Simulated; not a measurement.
**InSbO4: from a guess to a relaxed structure**

Aim: relax a trial structure of InSbO4 and see where it ends.

Computed with an electronic-structure code (DFT PBE, scalar-relativistic, plane waves, PAW, unless a step's input says otherwise).

**1. The system as given**

Symmetry: Cmmm, No. 65, orthorhombic system. Conventional cell: a = 7.059 Å, b = 7.083 Å, c = 3.268 Å, α = 90.00°, β = 90.00°, γ = 90.00°. Around In (site symmetry mmm) lie 6 O at 2.09 to 2.10 Å. Around Sb (site symmetry mmm) lie 6 O at 2.17 to 2.22 Å. O (site symmetry 2mm) has 1 In at 2.09 Å and 2 Sb at 2.17 Å as nearest neighbours. Around O (site symmetry m2m) lie 2 In at 2.10 Å and 1 Sb at 2.22 Å.

Coordinates:

```cif
data_structure
_symmetry_space_group_name_H-M 'P 1'
_symmetry_Int_Tables_number 1
_cell_length_a 5.0002
_cell_length_b 5.0002
_cell_length_c 3.2677
_cell_angle_alpha 90.000
_cell_angle_beta 90.000
_cell_angle_gamma 90.196
_cell_volume 81.70
loop_
_atom_site_label
_atom_site_type_symbol
_atom_site_fract_x
_atom_site_fract_y
_atom_site_fract_z
_atom_site_occupancy
In1 In 0.50000 0.50000 0.50000 1
Sb1 Sb 0.00000 0.00000 0.00000 1
O1 O 0.20337 0.20337 0.50000 1
O2 O 0.79663 0.79663 0.50000 1
O3 O 0.68597 0.31403 0.00000 1
O4 O 0.31403 0.68597 0.00000 1
```

Recipe of the guess: species swapped into a database cell of TiSnO4 (Cmmm, No. 65), with In on the Ti sites and Sb on the Sn sites. Its size is a rough estimate.

**2. A first look at the guess**

input.yaml

```yaml
crystal:
  lattice:
    - [3.52962445, -3.54171597, 0.0]
    - [3.52962445, 3.54171597, 0.0]
    - [0.0, 0.0, 3.2676872]
  atoms:
    - { symbol: In, position: [0.5, 0.5, 0.5] }
    - { symbol: Sb, position: [0.0, 0.0, 0.0] }
    - { symbol: O, position: [0.20336799, 0.20336799, 0.5] }
    - { symbol: O, position: [0.79663201, 0.79663201, 0.5] }
    - { symbol: O, position: [0.685968, 0.314032, 0.0] }
    - { symbol: O, position: [0.314032, 0.685968, 0.0] }
basis:
  ecutwfc: 420
kpoints:
  mp_grid: { grid: [4, 4, 6] }
hamiltonian:
  xc: pbe
scf:
  occupations: { method: gaussian, width: 0.1 }
  lower_state_search: "off"
output:
  forces: true
  stress: true
  eigenvalues: true
```

Started as:

```bash
> dft run input.yaml --threads 1 --pin off --max-ram 2560MiB --backend cpu --events-out ev --progress --plain --runs-dir out
```

Log, cut to the lines that bear on the results:

```text
Warning: RAYON_NUM_THREADS=1 ignored (pool sized by the plan → 1); use --threads N
[...]
Pseudopotentials: kind: paw
Pseudopotential: In, paw, valence charge 13, recommended cutoff 420 eV (normal), In.paw
Pseudopotential: Sb, paw, valence charge 15, recommended cutoff 420 eV (normal), Sb.paw
Pseudopotential: O, paw, valence charge 6, recommended cutoff 420 eV (normal), O.paw
Functional definition: PBE
[...]
Crystal: 6 atoms, lattice volume = 81.698 Å³
Basis set: ecut = 420 eV, 1583 PW (Γ), exchange–correlation on 72×72×48 points (8 copies of the dense FFT grid, shifted against one another)
Bands: 32, of which v1, the nominal top of the filled ones, is band 26 counted from 1 (25 counted from 0)
Symmetry: 8 space group operations
[...]
SCF converged after 7 iterations
Free energy (F): -14349.424941 eV
[...]
E sigma→0 (E₀):  -14349.423733 eV
Entropy (-TS):   -0.002417 eV (-0.403 meV/atom)
Fermi energy:    7.516881 eV
[...]
--- Forces (eV/Å), atoms counted from 1 ---
  atom   1  In     0.00000000     0.00000000     0.00000000
  atom   2  Sb     0.00000000     0.00000000     0.00000000
  atom   3  O     -3.52273041     0.00000000     0.00000000
  atom   4  O      3.52273041     0.00000000     0.00000000
  atom   5  O      0.00000000    -3.17567732     0.00000000
  atom   6  O      0.00000000     3.17567732     0.00000000
[...]
--- Stress (GPa, compression-positive) ---
        0.701335       0.000000       0.000000
        0.000000     -16.544090       0.000000
        0.000000       0.000000      -1.813275
  P = ⅓ Tr σ = -5.8853 GPa (-58.853 kbar)
--- Band table (eV; the first three rows and the last of 28) ---
[...]
```

It took 4.4 s on 1 thread of Arm Neoverse V1, shared host; peak memory 0.37 GiB.

A guess like this is first relaxed loosely on the coarse mesh.

(Part 1 of 3 ends here.)
